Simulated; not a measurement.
**SrTiO3: response to strain**

Aim: deform SrTiO3 (equal xx and yy strain of -1 %) and compute stress, forces and field gradients with LAPW, PAW and all-electron datasets made for the crystal.

Method: DFT PBEsol, scalar-relativistic.

## Step 1: The starting structure

It takes space group Pm-3m (No. 221, cubic). The conventional cell has a = 3.905 Å, b = 3.905 Å, c = 3.905 Å, α = 90.00°, β = 90.00°, γ = 90.00°. Around Sr (site symmetry m-3m) lie 12 O at 2.76 Å. Ti (site symmetry m-3m) is surrounded by 6 O at 1.95 Å. O (site symmetry 4/mmm) is surrounded by 2 Ti at 1.95 Å and 4 Sr at 2.76 Å.

Coordinates:

```cif
data_structure
_symmetry_space_group_name_H-M 'Pm-3m'
_symmetry_Int_Tables_number 221
_cell_length_a 3.9050
_cell_length_b 3.9050
_cell_length_c 3.9050
_cell_angle_alpha 90.000
_cell_angle_beta 90.000
_cell_angle_gamma 90.000
_cell_volume 59.55
loop_
_atom_site_label
_atom_site_type_symbol
_atom_site_symmetry_multiplicity
_atom_site_Wyckoff_symbol
_atom_site_fract_x
_atom_site_fract_y
_atom_site_fract_z
_atom_site_occupancy
Sr1 Sr 1 a 0.00000 0.00000 0.00000 1
Ti1 Ti 1 b 0.50000 0.50000 0.50000 1
O1 O 3 c 0.00000 0.50000 0.50000 1
```

The file gives the conventional cell by its symmetry; the runs use the cell typed in the input.

Atoms are numbered in the order of the input: Sr1, Ti2, O3, O4, O5.

## Step 2: After the deformation

Space group Pm-3m before, P4/mmm after.

## Step 3: LAPW, all electrons

The input, input.yaml:

```yaml
crystal:
  lattice:
    - [3.86595, 0.0, 0.0]
    - [0.0, 3.86595, 0.0]
    - [0.0, 0.0, 3.905]
  atoms:
    - { symbol: Sr, position: [0.0, 0.0, 0.0] }
    - { symbol: Ti, position: [0.5, 0.5, 0.5] }
    - { symbol: O, position: [0.0, 0.5, 0.5] }
    - { symbol: O, position: [0.5, 0.0, 0.5] }
    - { symbol: O, position: [0.5, 0.5, 0.0] }
kpoints:
  mp_grid: { grid: [7, 7, 7] }
  band_path:
    path:
      - [0.0, 0.0, 0.0]
      - [0.0, 0.5, 0.0]
      - [0.5, 0.5, 0.0]
      - [0.0, 0.0, 0.0]
      - [0.0, 0.0, 0.5]
      - [0.0, 0.5, 0.5]
      - [0.5, 0.5, 0.5]
      - [0.0, 0.0, 0.5]
      - [0.0, 0.5, 0.0]
    npoints: 5
scf:
  occupations: { method: fermi_dirac, width: 0.05 }
hamiltonian:
  xc: pbesol
  pseudopotentials: { kind: all_electron, lapw: { basis_error: 0.001 } }
output:
  forces: true
  stress: true
  eigenvalues: true
```

Run with:

```sh
$ dft run input.yaml --threads 2 --pin off --max-ram 8192MiB --backend cpu --events-out ev --progress --plain --runs-dir out
```

Standard output, shortened:

```text
LAPW: plane waves up to 10.440 Å⁻¹, error target 1.0e-3 eV per atom; small_component_spin mean_spin; O in spheres of 0.900 Å, 8 of its electrons in bands, Dirac shells []; Ti in spheres of 1.033 Å, 20 of its electrons in bands, Dirac shells []; Sr in spheres of 1.033 Å, 28 of its [...]
Pseudopotentials: kind: all_electron
Pseudopotential: Sr, LAPW, valence charge 28, Koelling and Harmon's equation, gaussian nucleus
Pseudopotential: Ti, LAPW, valence charge 20, Koelling and Harmon's equation, gaussian nucleus
Pseudopotential: O, LAPW, valence charge 8, Koelling and Harmon's equation, gaussian nucleus
Functional definition: PBEsol
[...]
Crystal: 5 atoms, lattice volume = 58.362 Å³
Basis set: ecut = 415.2608270574412 eV, 1141 PW (Γ), exchange–correlation at level 2
Bands: 44, of which v1, the nominal top of the filled ones, is band 36 counted from 1 (35 counted from 0)
Symmetry: 16 space group operations
Space group: P4/mmm (ITA 123), of the structure as read, at distance tolerance 3.9e-5 Å
k-points: 40 of 343
[...]
SCF iter   1: F=—  HF=-115814.444629 eV  |F-HF|=—  |Δ(HF+E_count)|=         —  Δρ=1.37e-1  dr2=1.21e1  ethr=1.68e-2  ⟨swp⟩=2.0  Hψ=11017  notcnv=0
[...]
the basis was enlarged: its passes take 179.5 KiB over the memory plan, 2 of 2 planned eigensolver slots
[...]
SCF iter  12: F=-115808.668111 eV  HF=-115808.668111 eV  |F-HF|=1.07e-8  |Δ(HF+E_count)|=   6.01e-8  Δρ=8.31e-6  dr2=5.07e-8  ethr=4.21e-10  ⟨swp⟩=2.7  Hψ=5237  notcnv=0
[...]
NSCF: frozen V_eff on 41 k-points
SCF converged after 12 iterations
Free energy (F): -115808.668111 eV
[...]
E sigma→0 (E₀):  -115808.668111 eV
Fermi energy:    12.070667 eV
[...]
--- Forces (eV/Å), atoms counted from 1 ---
  atom   1  Sr    -0.00000000    -0.00000000     0.00000000
  atom   2  Ti     0.00000000    -0.00000000     0.00000000
  atom   3  O      0.00000000    -0.00000000     0.00000000
  atom   4  O     -0.00000000     0.00000000     0.00000000
  atom   5  O      0.00000000     0.00000000     0.00000000
[...]
--- Stress (GPa, compression-positive) ---
        2.641655       0.000000       0.000000
        0.000000       2.641655       0.000000
        0.000000       0.000000       0.103269
  P = ⅓ Tr σ = 1.7955 GPa (17.955 kbar)
--- Band table (eV; the first three rows and the last of 40) ---
[...]
```

Wall time 47 s (2 threads of Arm Neoverse V1, shared host); peak memory 0.63 GiB.

In short: pressure 1.80 GPa; gap 1.84 eV, indirect from A to Γ.

## Step 4: PAW on the default files

The input, input.yaml:

```yaml
crystal:
  lattice:
    - [3.86595, 0.0, 0.0]
    - [0.0, 3.86595, 0.0]
    - [0.0, 0.0, 3.905]
  atoms:
    - { symbol: Sr, position: [0.0, 0.0, 0.0] }
    - { symbol: Ti, position: [0.5, 0.5, 0.5] }
    - { symbol: O, position: [0.0, 0.5, 0.5] }
    - { symbol: O, position: [0.5, 0.0, 0.5] }
    - { symbol: O, position: [0.5, 0.5, 0.0] }
kpoints:
  mp_grid: { grid: [7, 7, 7] }
scf:
  occupations: { method: fermi_dirac, width: 0.05 }
hamiltonian:
  xc: pbesol
  pseudopotentials: { kind: paw }
output:
  forces: true
  stress: true
  eigenvalues: true
  efg: { contact_densities: true }
```

Run with:

```sh
$ dft run input.yaml --threads 2 --pin off --max-ram 8192MiB --backend cpu --events-out ev --progress --plain --runs-dir out
```

Standard output:

```text
Sr: output.efg is read without spin–orbit coupling, which moves field gradients at and beside such atoms by some per cent and up to a factor of two; PAW files take it under magnetization.noncollinear and magnetization.spin_orbit
Engine: dft
Pseudopotentials: kind: paw
Pseudopotential: Sr, paw, valence charge 10, recommended cutoff 420 eV (normal)
Pseudopotential: Ti, paw, valence charge 12, recommended cutoff 420 eV (normal)
Pseudopotential: O, paw, valence charge 6, recommended cutoff 420 eV (normal)
[... 1 set-up line as earlier in the session ...]
  exchange = pbesol_x
  correlation = pbesol_c
Crystal: 5 atoms, lattice volume = 58.362 Å³
Basis set: ecut = 420 eV, 1173 PW (Γ), exchange–correlation on 54×54×54 points (8 copies of the dense FFT grid, shifted against one another)
Bands: 25, of which v1, the nominal top of the filled ones, is band 20 counted from 1 (19 counted from 0)
[... 2 set-up lines as earlier in the session ...]
k-points: 40 of 343
Non-local potential: Sr, projectors of the file, l = 0: 3, l = 1: 2, l = 2: 2
Non-local potential: Ti, projectors of the file, l = 0: 3, l = 1: 2, l = 2: 3, l = 3: 1
Non-local potential: O, projectors of the file, l = 0: 2, l = 1: 2, l = 2: 1
PAW form: soft (Blöchl's): semilocal exchange-correlation on the pseudo side does not see the compensation charge
PAW frozen core: Sr, regenerated for the run's functional, and the local potential with it (the file was generated under x = pbe(κ = 0.804, μ = 0.2195149727645171), c = pbe(β = 0.06672455060314922))
PAW frozen core: Ti, regenerated for the run's functional, and the local potential with it (the file was generated under x = pbe(κ = 0.804, μ = 0.2195149727645171), c = pbe(β = 0.06672455060314922))
PAW frozen core: O, regenerated for the run's functional, and the local potential with it (the file was generated under x = pbe(κ = 0.804, μ = 0.2195149727645171), c = pbe(β = 0.06672455060314922))
PAW one-centre angular grid: Sr, 110 points (default); XC on 64 Gauss nodes
PAW one-centre angular grid: Ti, 590 points (default); XC on 64 Gauss nodes
PAW one-centre angular grid: O, 110 points (default); XC on 64 Gauss nodes
Initial density: superposition of atomic densities (neutral atoms: chi_scale 0, normalization atom), corrected by the library's trained network
Initial wavefunctions: pseudopotential atomic-orbital guess
Functional: x = pbesol(κ = 0.804, μ = 0.12345679012345678), c = pbesol(β = 0.046)
SCF iter   1: F=—  HF=-7657.266589 eV  |F-HF|=—  |Δ(HF+E_count)|=         —  Δρ=1.68e-2  dr2=1.37e-1  ethr=1.77e-3  ⟨swp⟩=6.5  Hψ=5174  notcnv=0
preconditioner: auto → Resta (q_TF=auto, 2.562 Å⁻¹)  ε∞=5.7  [insulator: Δε(μ)=1.734 eV  Ē_g=12.324 eV  σ=0.050 eV  W_gap=1.00  n_scr=18 (ndim 8)  ℏωp=26.6 eV  f_vac=0.000  D(μ)=0.00/eV (n_scr^D=0)  ε∞_Penn≈5.7]
SCF iter   2: F=—  HF=-7657.238840 eV  |F-HF|=—  |Δ(HF+E_count)|=   2.77e-2  Δρ=4.33e-3  dr2=1.22e-2  ethr=3.43e-4  ⟨swp⟩=2.0  Hψ=1772  notcnv=0  defer=28
SCF iter   3: F=—  HF=-7657.236938 eV  |F-HF|=—  |Δ(HF+E_count)|=   1.90e-3  Δρ=1.35e-3  dr2=1.11e-3  ethr=3.04e-5  ⟨swp⟩=2.2  Hψ=1336  notcnv=0  defer=28
SCF iter   4: F=—  HF=-7657.236796 eV  |F-HF|=—  |Δ(HF+E_count)|=   1.43e-4  Δρ=1.15e-4  dr2=3.57e-6  ethr=2.77e-6  ⟨swp⟩=1.9  Hψ=1105  notcnv=0  defer=28
SCF iter   5: F=—  HF=-7657.236575 eV  |F-HF|=—  |Δ(HF+E_count)|=   2.21e-4  Δρ=2.65e-5  dr2=2.60e-7  ethr=8.92e-9  ⟨swp⟩=2.3  Hψ=1783  notcnv=0  defer=28
SCF iter   6: F=-7657.236575 eV  HF=-7657.236575 eV  |F-HF|=1.64e-8  |Δ(HF+E_count)|=   3.06e-7  Δρ=6.38e-6  dr2=2.27e-8  ethr=2.50e-10  ⟨swp⟩=8.9  Hψ=4815  notcnv=0
SCF 1 converged in 6 iterations: F = -7657.236575 eV  dr2 = 2.27e-8
SCF converged after 6 iterations
Free energy (F): -7657.236575 eV
Harris-Foulkes:  -7657.236575 eV  (|F-HF|=1.64e-8)
Internal energy: -7657.236575 eV  (E = F + TS)
E sigma→0 (E₀):  -7657.236575 eV
Fermi energy:    11.069466 eV
--- Per-component energies (eV) ---
  E_band       = -196.672866
  E_kinetic    = 1047.372600
  E_local      = -2355.241053  (includes V_loc(G=0)·N_el)
  E_nonlocal   = 351.587913
  E_hartree    = 822.054330
  E_xc         = -491.357059
  E_vxc        = -569.468652  (∫ρ·V_xc dr)
  E_paw        = -4121.366027  (= ΣΔE_a)
  E_vpaw       = -315.041966  (= ΣTr[D̂ρ^β])
  E_aug_tail   = 0.007564  (compensation charges beyond the density's cutoff)
  E_ewald      = -2910.674439
  E_core_change = 0.379595  (= ΣΔE_core)
  E_smearing   = -0.000000  (= −TS)
  E_closure    = -0.000000  (closes the sum)
  Σ components = -7657.236575   (vs F -7657.236575, Δ=0.00e0)
--- Forces (eV/Å), atoms counted from 1 ---
  atom   1  Sr    -0.00000000     0.00000000     0.00000000
  atom   2  Ti     0.00000000     0.00000000     0.00000000
  atom   3  O      0.00000000    -0.00000000     0.00000000
  atom   4  O      0.00000000    -0.00000000     0.00000000
  atom   5  O      0.00000000     0.00000000     0.00000000
  max |Σ_I F_I| component: 8.99e-29 eV/Å
--- Stress (GPa, compression-positive) ---
        2.662134       0.000000       0.000000
        0.000000       2.662134       0.000000
        0.000000       0.000000       0.118012
  P = ⅓ Tr σ = 1.8141 GPa (18.141 kbar)
--- PAW observables at the nuclei: V_zz in 10²¹ V/m², potentials from the cell's mean, atoms counted from 1 ---
  atom   1  Sr V_zz =    +0.144953   η = 0.0000   by run symmetry: allowed
            electrostatic potential = -5512.927126 V   contact ρ = 400379.029805 e/Å³
  atom   2  Ti V_zz =    +1.037098   η = 0.0000   by run symmetry: allowed
            electrostatic potential = -2529.428487 V   contact ρ = 56646.381213 e/Å³
  atom   3  O  V_zz =    +0.742089   η = 0.4634   by run symmetry: allowed
            electrostatic potential = -626.442409 V   contact ρ = 2143.522515 e/Å³
  atom   4  O  V_zz =    +0.742089   η = 0.4634   by run symmetry: allowed
            electrostatic potential = -626.442409 V   contact ρ = 2143.522515 e/Å³
  atom   5  O  V_zz =    +1.178624   η = 0.0000   by run symmetry: allowed
            electrostatic potential = -626.445848 V   contact ρ = 2143.465799 e/Å³
--- Band table (eV; the first three rows and the last of 40) ---
  k-point 0: bands = ["-45.9053", "-22.3811", "-22.3045", "-22.3045", "-22.2923", "-7.2869", "-6.2868", "-6.2410", "-4.4228", "-4.4074", "-4.4074", "7.2439", "7.2996", "7.2996", "8.8901", "8.9264", "8.9264", "9.7958", "9.8073", "9.8073", "12.0011", "12.0011", "12.0187", "14.6186", "14.7003"]
  k-point 1: bands = ["-45.9050", "-22.4074", "-22.3038", "-22.3038", "-22.2750", "-7.3066", "-6.2791", "-6.2324", "-4.3981", "-4.3981", "-4.2828", "6.9902", "7.2812", "7.2812", "8.6678", "8.6678", "8.7109", "9.1840", "9.6851", "9.6851", "12.0501", "12.4561", "12.4561", "14.7113", "15.2137"]
  k-point 2: bands = ["-45.9045", "-22.4530", "-22.3024", "-22.3024", "-22.2492", "-7.4111", "-6.2617", "-6.0953", "-4.3769", "-4.3769", "-4.0133", "6.3932", "7.2453", "7.2453", "8.1712", "8.1712", "8.2010", "8.3506", "9.5261", "9.5261", "12.1229", "13.2984", "13.2984", "14.7222", "16.1808"]
  k-point 39: bands = ["-45.9011", "-22.3780", "-22.3766", "-22.3559", "-22.3118", "-6.0647", "-5.9148", "-5.9054", "-4.6576", "-4.6439", "-4.5244", "5.5519", "5.9266", "6.0205", "6.2306", "6.3491", "6.3903", "9.9679", "9.9875", "10.0710", "14.6260", "14.6389", "14.6842", "17.3277", "17.3354"]
```

It took 3.4 s on 2 threads of Arm Neoverse V1, shared host; peak memory 0.4 GiB.

In short: pressure 1.81 GPa; gap on the k mesh 1.93 eV (an odd mesh misses the zone boundary); Vzz Sr1 0.14 (η = 0.00), Ti2 1.04 (η = 0.00), O3 0.74 (η = 0.46), O5 1.18 (η = 0.00) (10²¹ V/m²).

(Part 1 of 2 ends here.)
